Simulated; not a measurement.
**Rh: a two-dimensional strain map**

Aim: for Rh, map the energy over biaxial and axial strain.

Method: DFT PBE, scalar-relativistic, plane waves, PAW.

### Step 1. The system as given

It takes space group Fm-3m (No. 225, cubic). The conventional cell has a = 3.803 Å, b = 3.803 Å, c = 3.803 Å, α = 90.00°, β = 90.00°, γ = 90.00°. Rh (site symmetry m-3m) has 12 Rh at 2.69 Å in its first shell of neighbours.

As a file:

```
Rh
1.0
     0.00000    1.90155    1.90155
     1.90155    0.00000    1.90155
     1.90155    1.90155    0.00000
Rh
1
Direct
  0.00000 0.00000 0.00000
```

No relaxation comes first: the listed cell is the starting point.

### Step 2. The reference cell

The reference gives a free energy of -6402.8915 eV, pressure 5.82 GPa, largest force 0.000 eV/Å and gap on the mesh none (metal). It was computed beforehand with the settings of the runs below.

### Step 3. Setting up a two-dimensional strain map

The cell is strained by p along both x and y and by q along z, with fractional coordinates fixed.

### Step 4. Point p = -0.030, q = -0.030

The input, input.yaml:

```yaml
crystal:
  lattice:
    - [0.0, 1.8445035, 1.8445035]
    - [1.8445035, 0.0, 1.8445035]
    - [1.8445035, 1.8445035, 0.0]
  atoms:
    - { symbol: Rh, position: [0.0, 0.0, 0.0] }
basis:
  ecutwfc: 420
kpoints:
  mp_grid: { grid: [22, 22, 22] }
hamiltonian:
  xc: pbe
scf:
  occupations: { method: gaussian, width: 0.15 }
output:
  forces: true
  stress: true
  eigenvalues: true
```

The run is started by

```console
> dft run input.yaml --threads 1 --pin off --max-ram 2560MiB --backend cpu --events-out ev --progress --plain --runs-dir out
```

The program printed (excerpt; [...] marks lines left out):

```text
Warning: RAYON_NUM_THREADS=1 ignored (pool sized by the plan → 1); use --threads N
[...]
Pseudopotentials: kind: paw
Pseudopotential: Rh, paw, valence charge 17, recommended cutoff 420 eV (normal), Rh.paw
Functional definition: PBE
[...]
Crystal: 1 atoms, lattice volume = 12.551 Å³
Basis set: ecut = 420 eV, 259 PW (Γ), exchange–correlation on 36×36×36 points (8 copies of the dense FFT grid, shifted against one another)
Bands: 13, of which v1, the nominal top of the filled ones, is band 9 counted from 1 (8 counted from 0)
Symmetry: 48 space group operations
Space group: Fm-3m (ITA 225), of the structure as read, at distance tolerance 2.3e-5 Å
k-points: 328 of 10648
[...]
SCF converged after 6 iterations
Free energy (F): -6402.735251 eV
[...]
E sigma→0 (E₀):  -6402.728725 eV
Entropy (-TS):   -0.013052 eV (-13.052 meV/atom)
Fermi energy:    25.136809 eV
[...]
--- Forces (eV/Å), atoms counted from 1 ---
  atom   1  Rh     0.00000000     0.00000000    -0.00000000
[...]
--- Stress (GPa, compression-positive) ---
       38.721710      -0.000000      -0.000000
        0.000000      38.721710       0.000000
        0.000000       0.000000      38.721710
  P = ⅓ Tr σ = 38.7217 GPa (387.217 kbar)
--- Band table (eV; the first three rows and the last of 328) ---
  k-point 0: bands = ["-54.0421", "-21.3734", "-21.3734", "-21.3734", "16.4948", "21.5902", "21.5902", "21.5902", "23.9992", "23.9992", "40.8002", "46.6241", "46.6241"]
[...]
```

Run time: 6.6 s. Hardware: 1 thread of Intel Xeon at 2.50GHz (Skylake/Cascade Lake), shared host; peak memory 0.35 GiB.

### Step 5. Point p = -0.030, q = 0.000

input.yaml: that of step 4 with these lines changed.

```diff
@@ -2,4 +2,4 @@
   lattice:
-    - [0.0, 1.8445035, 1.8445035]
-    - [1.8445035, 0.0, 1.8445035]
+    - [0.0, 1.8445035, 1.90155]
+    - [1.8445035, 0.0, 1.90155]
     - [1.8445035, 1.8445035, 0.0]
```

The run is started by

```console
> dft run input.yaml --threads 1 --pin off --max-ram 2560MiB --backend cpu --events-out ev --progress --plain --runs-dir out
```

The program printed (excerpt; [...] marks lines left out):

```text
[...]
SCF converged after 6 iterations
Free energy (F): -6402.805989 eV
[...]
E sigma→0 (E₀):  -6402.799179 eV
Entropy (-TS):   -0.013619 eV (-13.619 meV/atom)
Fermi energy:    24.189896 eV
[...]
--- Forces (eV/Å), atoms counted from 1 ---
  atom   1  Rh    -0.00000000     0.00000000    -0.00000000
[...]
--- Stress (GPa, compression-positive) ---
       29.363961       0.000000      -0.000000
        0.000000      29.363961      -0.000000
       -0.000000      -0.000000      20.242178
  P = ⅓ Tr σ = 26.3234 GPa (263.234 kbar)
--- Band table (eV; the first three rows and the last of 834) ---
  k-point 0: bands = ["-54.8803", "-22.2744", "-22.2553", "-22.2553", "15.7789", "20.5716", "20.9354", "20.9354", "22.8762", "23.3218", "39.9289", "44.9195", "45.9086"]
[...]
```

Run time: 18 s. Hardware: 1 thread of Intel Xeon at 2.50GHz (Skylake/Cascade Lake), shared host; peak memory 0.43 GiB.

### Step 6. At p = -0.030, q = 0.030

input.yaml: that of step 5 with these lines changed.

```diff
@@ -2,4 +2,4 @@
   lattice:
-    - [0.0, 1.8445035, 1.90155]
-    - [1.8445035, 0.0, 1.90155]
+    - [0.0, 1.8445035, 1.9585965]
+    - [1.8445035, 0.0, 1.9585965]
     - [1.8445035, 1.8445035, 0.0]
```

The run is started by

```console
> dft run input.yaml --threads 1 --pin off --max-ram 2560MiB --backend cpu --events-out ev --progress --plain --runs-dir out
```

The program printed (excerpt; [...] marks lines left out):

```text
Warning: RAYON_NUM_THREADS=1 ignored (pool sized by the plan → 1); use --threads N
[...]
[... 3 set-up lines as earlier in the session ...]
[...]
Crystal: 1 atoms, lattice volume = 13.327 Å³
Basis set: ecut = 420 eV, 267 PW (Γ), exchange–correlation on 36×36×36 points (8 copies of the dense FFT grid, shifted against one another)
[...]
--- Forces (eV/Å), atoms counted from 1 ---
  atom   1  Rh     0.00000000     0.00000000     0.00000000
[...]
--- Stress (GPa, compression-positive) ---
       21.778989       0.000000       0.000000
        0.000000      21.778989      -0.000000
        0.000000       0.000000       4.984493
  P = ⅓ Tr σ = 16.1808 GPa (161.808 kbar)
--- Band table (eV; the first three rows and the last of 834) ---
  k-point 0: bands = ["-55.6690", "-23.1177", "-23.0815", "-23.0815", "15.1106", "19.6218", "20.3260", "20.3260", "21.8155", "22.6684", "39.1303", "43.3754", "45.2054"]
[...]
```

Wall time 18 s (1 thread of Intel Xeon at 2.50GHz (Skylake/Cascade Lake), shared host); peak memory 0.43 GiB.

### Step 7. p = 0.000, q = -0.030

input.yaml: that of step 6 with these lines changed.

```diff
@@ -2,5 +2,5 @@
   lattice:
-    - [0.0, 1.8445035, 1.9585965]
-    - [1.8445035, 0.0, 1.9585965]
-    - [1.8445035, 1.8445035, 0.0]
+    - [0.0, 1.90155, 1.8445035]
+    - [1.90155, 0.0, 1.8445035]
+    - [1.90155, 1.90155, 0.0]
   atoms:
```

The run is started by

```console
> dft run input.yaml --threads 1 --pin off --max-ram 2560MiB --backend cpu --events-out ev --progress --plain --runs-dir out
```

The program printed (excerpt; [...] marks lines left out):

```text
Warning: RAYON_NUM_THREADS=1 ignored (pool sized by the plan → 1); use --threads N
[...]
[... 3 set-up lines as earlier in the session ...]
[...]
Crystal: 1 atoms, lattice volume = 13.339 Å³
Basis set: ecut = 420 eV, 275 PW (Γ), exchange–correlation on 36×36×36 points (8 copies of the dense FFT grid, shifted against one another)
[...]
--- Forces (eV/Å), atoms counted from 1 ---
  atom   1  Rh     0.00000000     0.00000000     0.00000000
[...]
--- Stress (GPa, compression-positive) ---
       12.759155       0.000000       0.000000
        0.000000      12.759155       0.000000
        0.000000       0.000000      20.658247
  P = ⅓ Tr σ = 15.3922 GPa (153.922 kbar)
--- Band table (eV; the first three rows and the last of 834) ---
  k-point 0: bands = ["-55.6970", "-23.1300", "-23.1300", "-23.1121", "15.0891", "19.9423", "19.9423", "20.2747", "22.0269", "22.4333", "39.0586", "44.2149", "44.2149"]
[...]
```

It took 17 s on 1 thread of Intel Xeon at 2.50GHz (Skylake/Cascade Lake), shared host; peak memory 0.44 GiB.

### Step 8. Point p = 0.000, q = 0.030

input.yaml: that of step 7 with these lines changed.

```diff
@@ -2,4 +2,4 @@
   lattice:
-    - [0.0, 1.90155, 1.8445035]
-    - [1.90155, 0.0, 1.8445035]
+    - [0.0, 1.90155, 1.9585965]
+    - [1.90155, 0.0, 1.9585965]
     - [1.90155, 1.90155, 0.0]
```

The run is started by

```console
> dft run input.yaml --threads 1 --pin off --max-ram 2560MiB --backend cpu --events-out ev --progress --plain --runs-dir out
```

The program printed (excerpt; [...] marks lines left out):

```text
[...]
SCF converged after 6 iterations
Free energy (F): -6402.890166 eV
[...]
E sigma→0 (E₀):  -6402.882258 eV
Entropy (-TS):   -0.015815 eV (-15.815 meV/atom)
Fermi energy:    21.544595 eV
[...]
--- Forces (eV/Å), atoms counted from 1 ---
  atom   1  Rh    -0.00000000     0.00000000    -0.00000000
[...]
--- Stress (GPa, compression-positive) ---
        0.360293       0.000000       0.000000
        0.000000       0.360293       0.000000
        0.000000       0.000000      -6.432283
  P = ⅓ Tr σ = -1.9039 GPa (-19.039 kbar)
--- Band table (eV; the first three rows and the last of 834) ---
  k-point 0: bands = ["-57.2399", "-24.7549", "-24.7393", "-24.7393", "13.8040", "18.4047", "18.7175", "18.7175", "20.4061", "20.7815", "37.3923", "42.0006", "42.8419"]
[...]
```

It took 19 s on 1 thread of Intel Xeon at 2.50GHz (Skylake/Cascade Lake), shared host; peak memory 0.44 GiB.

### Step 9. At p = 0.030, q = -0.030

input.yaml: that of step 8 with these lines changed.

```diff
@@ -2,5 +2,5 @@
   lattice:
-    - [0.0, 1.90155, 1.9585965]
-    - [1.90155, 0.0, 1.9585965]
-    - [1.90155, 1.90155, 0.0]
+    - [0.0, 1.9585965, 1.8445035]
+    - [1.9585965, 0.0, 1.8445035]
+    - [1.9585965, 1.9585965, 0.0]
   atoms:
```

The run is started by

```console
> dft run input.yaml --threads 1 --pin off --max-ram 2560MiB --backend cpu --events-out ev --progress --plain --runs-dir out
```

The program printed (excerpt; [...] marks lines left out):

```text
Warning: RAYON_NUM_THREADS=1 ignored (pool sized by the plan → 1); use --threads N
[...]
[... 3 set-up lines as earlier in the session ...]
[...]
Crystal: 1 atoms, lattice volume = 14.151 Å³
Basis set: ecut = 420 eV, 275 PW (Γ), exchange–correlation on 36×36×40 points (8 copies of the dense FFT grid, shifted against one another)
[...]
--- Forces (eV/Å), atoms counted from 1 ---
  atom   1  Rh     0.00000000     0.00000000    -0.00000000
[...]
--- Stress (GPa, compression-positive) ---
       -5.532574       0.000000       0.000000
        0.000000      -5.532574       0.000000
        0.000000       0.000000       7.101304
  P = ⅓ Tr σ = -1.3213 GPa (-13.213 kbar)
--- Band table (eV; the first three rows and the last of 834) ---
  k-point 0: bands = ["-57.2122", "-24.7262", "-24.7262", "-24.6938", "13.8234", "18.4549", "18.4549", "19.0434", "20.2459", "20.9578", "37.4644", "42.0073", "42.0073"]
[...]
```

It took 18 s on 1 thread of Intel Xeon at 2.50GHz (Skylake/Cascade Lake), shared host; peak memory 0.44 GiB.

### Step 10. p = 0.030, q = 0.000

input.yaml: that of step 9 with these lines changed.

```diff
@@ -2,4 +2,4 @@
   lattice:
-    - [0.0, 1.9585965, 1.8445035]
-    - [1.9585965, 0.0, 1.8445035]
+    - [0.0, 1.9585965, 1.90155]
+    - [1.9585965, 0.0, 1.90155]
     - [1.9585965, 1.9585965, 0.0]
```

The run is started by

```console
> dft run input.yaml --threads 1 --pin off --max-ram 2560MiB --backend cpu --events-out ev --progress --plain --runs-dir out
```

The program printed (excerpt; [...] marks lines left out):

```text
[...]
SCF converged after 6 iterations
Free energy (F): -6402.876072 eV
[...]
E sigma→0 (E₀):  -6402.867742 eV
Entropy (-TS):   -0.016661 eV (-16.661 meV/atom)
Fermi energy:    20.731340 eV
[...]
--- Forces (eV/Å), atoms counted from 1 ---
  atom   1  Rh     0.00000000     0.00000000    -0.00000000
[...]
--- Stress (GPa, compression-positive) ---
      -10.621889       0.000000       0.000000
        0.000000     -10.621889       0.000000
        0.000000       0.000000      -4.695907
  P = ⅓ Tr σ = -8.6466 GPa (-86.466 kbar)
--- Band table (eV; the first three rows and the last of 834) ---
  k-point 0: bands = ["-57.9676", "-25.5102", "-25.5102", "-25.4952", "13.2051", "17.8380", "17.8380", "18.1241", "19.6505", "19.9941", "36.5964", "41.3338", "41.3338"]
[...]
```

Run time: 18 s. Hardware: 1 thread of Intel Xeon at 2.50GHz (Skylake/Cascade Lake), shared host; peak memory 0.44 GiB.

### Step 11. Point p = 0.030, q = 0.030

input.yaml: that of step 10 with these lines changed.

```diff
@@ -2,4 +2,4 @@
   lattice:
-    - [0.0, 1.9585965, 1.90155]
-    - [1.9585965, 0.0, 1.90155]
+    - [0.0, 1.9585965, 1.9585965]
+    - [1.9585965, 0.0, 1.9585965]
     - [1.9585965, 1.9585965, 0.0]
```

The run is started by

```console
> dft run input.yaml --threads 1 --pin off --max-ram 2560MiB --backend cpu --events-out ev --progress --plain --runs-dir out
```

The program printed (excerpt; [...] marks lines left out):

```text
[...]
SCF converged after 6 iterations
Free energy (F): -6402.849442 eV
[...]
E sigma→0 (E₀):  -6402.840678 eV
Entropy (-TS):   -0.017527 eV (-17.527 meV/atom)
Fermi energy:    19.943875 eV
[...]
--- Forces (eV/Å), atoms counted from 1 ---
  atom   1  Rh    -0.00000000     0.00000000     0.00000000
[...]
--- Stress (GPa, compression-positive) ---
      -14.473596       0.000000       0.000000
       -0.000000     -14.473596       0.000000
        0.000000       0.000000     -14.473596
  P = ⅓ Tr σ = -14.4736 GPa (-144.736 kbar)
--- Band table (eV; the first three rows and the last of 328) ---
  k-point 0: bands = ["-58.6760", "-26.2438", "-26.2438", "-26.2438", "12.6272", "17.2671", "17.2671", "17.2671", "19.0778", "19.0778", "35.8013", "40.6740", "40.6740"]
[...]
```

Run time: 7.5 s. Hardware: 1 thread of Intel Xeon at 2.50GHz (Skylake/Cascade Lake), shared host; peak memory 0.36 GiB.

### Step 12. At p = -0.030, q = -0.015

input.yaml: that of step 11 with these lines changed.

```diff
@@ -2,5 +2,5 @@
   lattice:
-    - [0.0, 1.9585965, 1.9585965]
-    - [1.9585965, 0.0, 1.9585965]
-    - [1.9585965, 1.9585965, 0.0]
+    - [0.0, 1.8445035, 1.87302675]
+    - [1.8445035, 0.0, 1.87302675]
+    - [1.8445035, 1.8445035, 0.0]
   atoms:
```

The run is started by

```console
> dft run input.yaml --threads 1 --pin off --max-ram 2560MiB --backend cpu --events-out ev --progress --plain --runs-dir out
```

The program printed (excerpt; [...] marks lines left out):

```text
Warning: RAYON_NUM_THREADS=1 ignored (pool sized by the plan → 1); use --threads N
[...]
[... 3 set-up lines as earlier in the session ...]
[...]
Crystal: 1 atoms, lattice volume = 12.745 Å³
Basis set: ecut = 420 eV, 259 PW (Γ), exchange–correlation on 36×36×36 points (8 copies of the dense FFT grid, shifted against one another)
[...]
--- Forces (eV/Å), atoms counted from 1 ---
  atom   1  Rh     0.00000000     0.00000000    -0.00000000
[...]
--- Stress (GPa, compression-positive) ---
       33.796971       0.000000       0.000000
        0.000000      33.796971       0.000000
        0.000000       0.000000      29.054736
  P = ⅓ Tr σ = 32.2162 GPa (322.162 kbar)
--- Band table (eV; the first three rows and the last of 834) ---
  k-point 0: bands = ["-54.4677", "-21.8314", "-21.8216", "-21.8216", "16.1306", "21.0718", "21.2567", "21.2567", "23.4299", "23.6574", "40.3549", "45.7518", "46.2646"]
[...]
```

Run time: 14 s. Hardware: 1 thread of Intel Xeon at 2.50GHz (Skylake/Cascade Lake), shared host; peak memory 0.43 GiB.

### Step 13. Point p = -0.030, q = 0.015

input.yaml: that of step 12 with these lines changed.

```diff
@@ -2,4 +2,4 @@
   lattice:
-    - [0.0, 1.8445035, 1.87302675]
-    - [1.8445035, 0.0, 1.87302675]
+    - [0.0, 1.8445035, 1.93007325]
+    - [1.8445035, 0.0, 1.93007325]
     - [1.8445035, 1.8445035, 0.0]
@@ -19 +19,5 @@
   eigenvalues: true
+  write_density: true
+  write_potential: true
+  elf: true
+  volumetric_format: npy
```

The run is started by

```console
> dft run input.yaml --threads 1 --pin off --max-ram 2560MiB --backend cpu --events-out ev --progress --plain --runs-dir out
```

The program printed (excerpt; [...] marks lines left out):

```text
[...]
SCF converged after 6 iterations
Free energy (F): -6402.825587 eV
[...]
E sigma→0 (E₀):  -6402.818648 eV
Entropy (-TS):   -0.013878 eV (-13.878 meV/atom)
Fermi energy:    23.736708 eV
[...]
--- Forces (eV/Å), atoms counted from 1 ---
  atom   1  Rh     0.00000000     0.00000000     0.00000000
[...]
--- Stress (GPa, compression-positive) ---
       25.368526       0.000000       0.000000
        0.000000      25.368526       0.000000
        0.000000       0.000000      12.241166
  P = ⅓ Tr σ = 20.9927 GPa (209.927 kbar)
--- Band table (eV; the first three rows and the last of 834) ---
  k-point 0: bands = ["-55.2807", "-22.7030", "-22.6751", "-22.6751", "15.4391", "20.0884", "20.6254", "20.6254", "22.3381", "22.9921", "39.5211", "44.1293", "45.5557"]
[...]
```

Wall time 25 s (1 thread of Intel Xeon at 2.50GHz (Skylake/Cascade Lake), shared host); peak memory 0.44 GiB.

Axes a, b and c in the maps are those of this run's conventional cell (a, b, c = 2.609, 2.609, 3.860 Å).

Density in a lattice plane of the grid's cell (edges 2.61 and 3.86 Å, at 0.000 of the third edge), which holds Rh.

Values in e/Å³, 12 rows by 8 columns:
```
11.07  7.71  2.87  0.66  0.38  0.66  2.87  7.71
 4.48  3.03  1.12  0.43  0.32  0.43  1.12  3.03
 0.80  0.63  0.42  0.31  0.29  0.31  0.42  0.63
 0.30  0.30  0.29  0.31  0.32  0.31  0.29  0.30
 0.20  0.22  0.27  0.34  0.38  0.34  0.27  0.22
 0.18  0.20  0.28  0.36  0.42  0.36  0.28  0.20
 0.20  0.22  0.27  0.34  0.38  0.34  0.27  0.22
 0.30  0.30  0.29  0.31  0.32  0.31  0.29  0.30
 0.80  0.63  0.42  0.31  0.29  0.31  0.42  0.63
 4.48  3.03  1.12  0.43  0.32  0.43  1.12  3.03
11.07  7.71  2.87  0.66  0.38  0.66  2.87  7.71
15.12 10.82  4.14  0.85  0.42  0.85  4.14 10.82
```
Columns run along the first of these edges and rows up along the second, over one cell in 8 and 12 even steps from the bottom left corner. Atoms in the plane (fractional): Rh at (0.00, 0.00).

ELF in the same plane.

Values, 12 rows by 8 columns:
```
0.77 0.72 0.50 0.25 0.27 0.25 0.50 0.72
0.64 0.54 0.31 0.22 0.27 0.22 0.31 0.54
0.31 0.26 0.22 0.26 0.29 0.26 0.22 0.26
0.20 0.22 0.25 0.27 0.27 0.27 0.25 0.22
0.20 0.21 0.24 0.26 0.26 0.26 0.24 0.21
0.19 0.20 0.23 0.26 0.27 0.26 0.23 0.20
0.20 0.21 0.24 0.26 0.26 0.26 0.24 0.21
0.20 0.22 0.25 0.27 0.27 0.27 0.25 0.22
0.31 0.26 0.22 0.26 0.29 0.26 0.22 0.26
0.64 0.54 0.31 0.22 0.27 0.22 0.31 0.54
0.77 0.72 0.50 0.25 0.27 0.25 0.50 0.72
0.77 0.76 0.60 0.29 0.27 0.29 0.60 0.76
```
Columns run along the first of these edges and rows up along the second, over one cell in 8 and 12 even steps from the bottom left corner. Atoms in the plane (fractional): Rh at (0.00, 0.00).

Both are smooth fields of the valence electrons: close to the nuclei they are not physical.

### Step 14. p = -0.015, q = -0.030

The input, input.yaml:

```yaml
crystal:
  lattice:
    - [0.0, 1.87302675, 1.8445035]
    - [1.87302675, 0.0, 1.8445035]
    - [1.87302675, 1.87302675, 0.0]
  atoms:
    - { symbol: Rh, position: [0.0, 0.0, 0.0] }
basis:
  ecutwfc: 420
kpoints:
  mp_grid: { grid: [22, 22, 22] }
hamiltonian:
  xc: pbe
scf:
  occupations: { method: gaussian, width: 0.15 }
output:
  forces: true
  stress: true
  eigenvalues: true
```

The run is started by

```console
> dft run input.yaml --threads 1 --pin off --max-ram 2560MiB --backend cpu --events-out ev --progress --plain --runs-dir out
```

The program printed (excerpt; [...] marks lines left out):

```text
[...]
SCF converged after 6 iterations
Free energy (F): -6402.812071 eV
[...]
E sigma→0 (E₀):  -6402.805236 eV
Entropy (-TS):   -0.013671 eV (-13.671 meV/atom)
Fermi energy:    24.183294 eV
[...]
--- Forces (eV/Å), atoms counted from 1 ---
  atom   1  Rh     0.00000000     0.00000000     0.00000000
[...]
--- Stress (GPa, compression-positive) ---
       24.637725       0.000000       0.000000
        0.000000      24.637725       0.000000
        0.000000       0.000000      29.045565
  P = ⅓ Tr σ = 26.1070 GPa (261.070 kbar)
--- Band table (eV; the first three rows and the last of 834) ---
  k-point 0: bands = ["-54.8878", "-22.2729", "-22.2729", "-22.2635", "15.7732", "20.7449", "20.7449", "20.9215", "22.9876", "23.2048", "39.9099", "45.3949", "45.3949"]
[...]
```

Run time: 17 s. Hardware: 1 thread of Intel Xeon at 2.50GHz (Skylake/Cascade Lake), shared host; peak memory 0.43 GiB.

### Step 15. p = -0.015, q = 0.000

input.yaml: that of step 14 with these lines changed.

```diff
@@ -2,4 +2,4 @@
   lattice:
-    - [0.0, 1.87302675, 1.8445035]
-    - [1.87302675, 0.0, 1.8445035]
+    - [0.0, 1.87302675, 1.90155]
+    - [1.87302675, 0.0, 1.90155]
     - [1.87302675, 1.87302675, 0.0]
```

The run is started by

```console
> dft run input.yaml --threads 1 --pin off --max-ram 2560MiB --backend cpu --events-out ev --progress --plain --runs-dir out
```

The program printed (excerpt; [...] marks lines left out):

```text
[...]
SCF converged after 6 iterations
Free energy (F): -6402.863299 eV
[...]
E sigma→0 (E₀):  -6402.856125 eV
Entropy (-TS):   -0.014348 eV (-14.348 meV/atom)
Fermi energy:    23.265899 eV
[...]
--- Forces (eV/Å), atoms counted from 1 ---
  atom   1  Rh     0.00000000     0.00000000     0.00000000
[...]
--- Stress (GPa, compression-positive) ---
       16.573146       0.000000       0.000000
        0.000000      16.573146       0.000000
        0.000000       0.000000      12.471326
  P = ⅓ Tr σ = 15.2059 GPa (152.059 kbar)
--- Band table (eV; the first three rows and the last of 834) ---
  k-point 0: bands = ["-55.7045", "-23.1380", "-23.1290", "-23.1290", "15.0837", "19.9286", "20.0999", "20.0999", "22.1235", "22.3322", "39.0395", "44.2139", "44.6911"]
[...]
```

It took 18 s on 1 thread of Intel Xeon at 2.50GHz (Skylake/Cascade Lake), shared host; peak memory 0.44 GiB.

### Step 16. Point p = -0.015, q = 0.030

input.yaml: that of step 15 with these lines changed.

```diff
@@ -2,4 +2,4 @@
   lattice:
-    - [0.0, 1.87302675, 1.90155]
-    - [1.87302675, 0.0, 1.90155]
+    - [0.0, 1.87302675, 1.9585965]
+    - [1.87302675, 0.0, 1.9585965]
     - [1.87302675, 1.87302675, 0.0]
```

The run is started by

```console
> dft run input.yaml --threads 1 --pin off --max-ram 2560MiB --backend cpu --events-out ev --progress --plain --runs-dir out
```

The program printed (excerpt; [...] marks lines left out):

```text
[...]
SCF converged after 6 iterations
Free energy (F): -6402.876800 eV
[...]
E sigma→0 (E₀):  -6402.869304 eV
Entropy (-TS):   -0.014992 eV (-14.992 meV/atom)
Fermi energy:    22.400585 eV
[...]
--- Forces (eV/Å), atoms counted from 1 ---
  atom   1  Rh     0.00000000     0.00000000     0.00000000
[...]
--- Stress (GPa, compression-positive) ---
       10.113981       0.000000       0.000000
        0.000000      10.113981       0.000000
        0.000000       0.000000      -1.202485
  P = ⅓ Tr σ = 6.3418 GPa (63.418 kbar)
--- Band table (eV; the first three rows and the last of 834) ---
  k-point 0: bands = ["-56.4721", "-23.9558", "-23.9308", "-23.9308", "14.4399", "19.0029", "19.5007", "19.5007", "21.1005", "21.7006", "38.2418", "42.6809", "44.0001"]
[...]
```

It took 20 s on 1 thread of Intel Xeon at 2.50GHz (Skylake/Cascade Lake), shared host; peak memory 0.44 GiB.

(Part 1 of 2 ends here.)
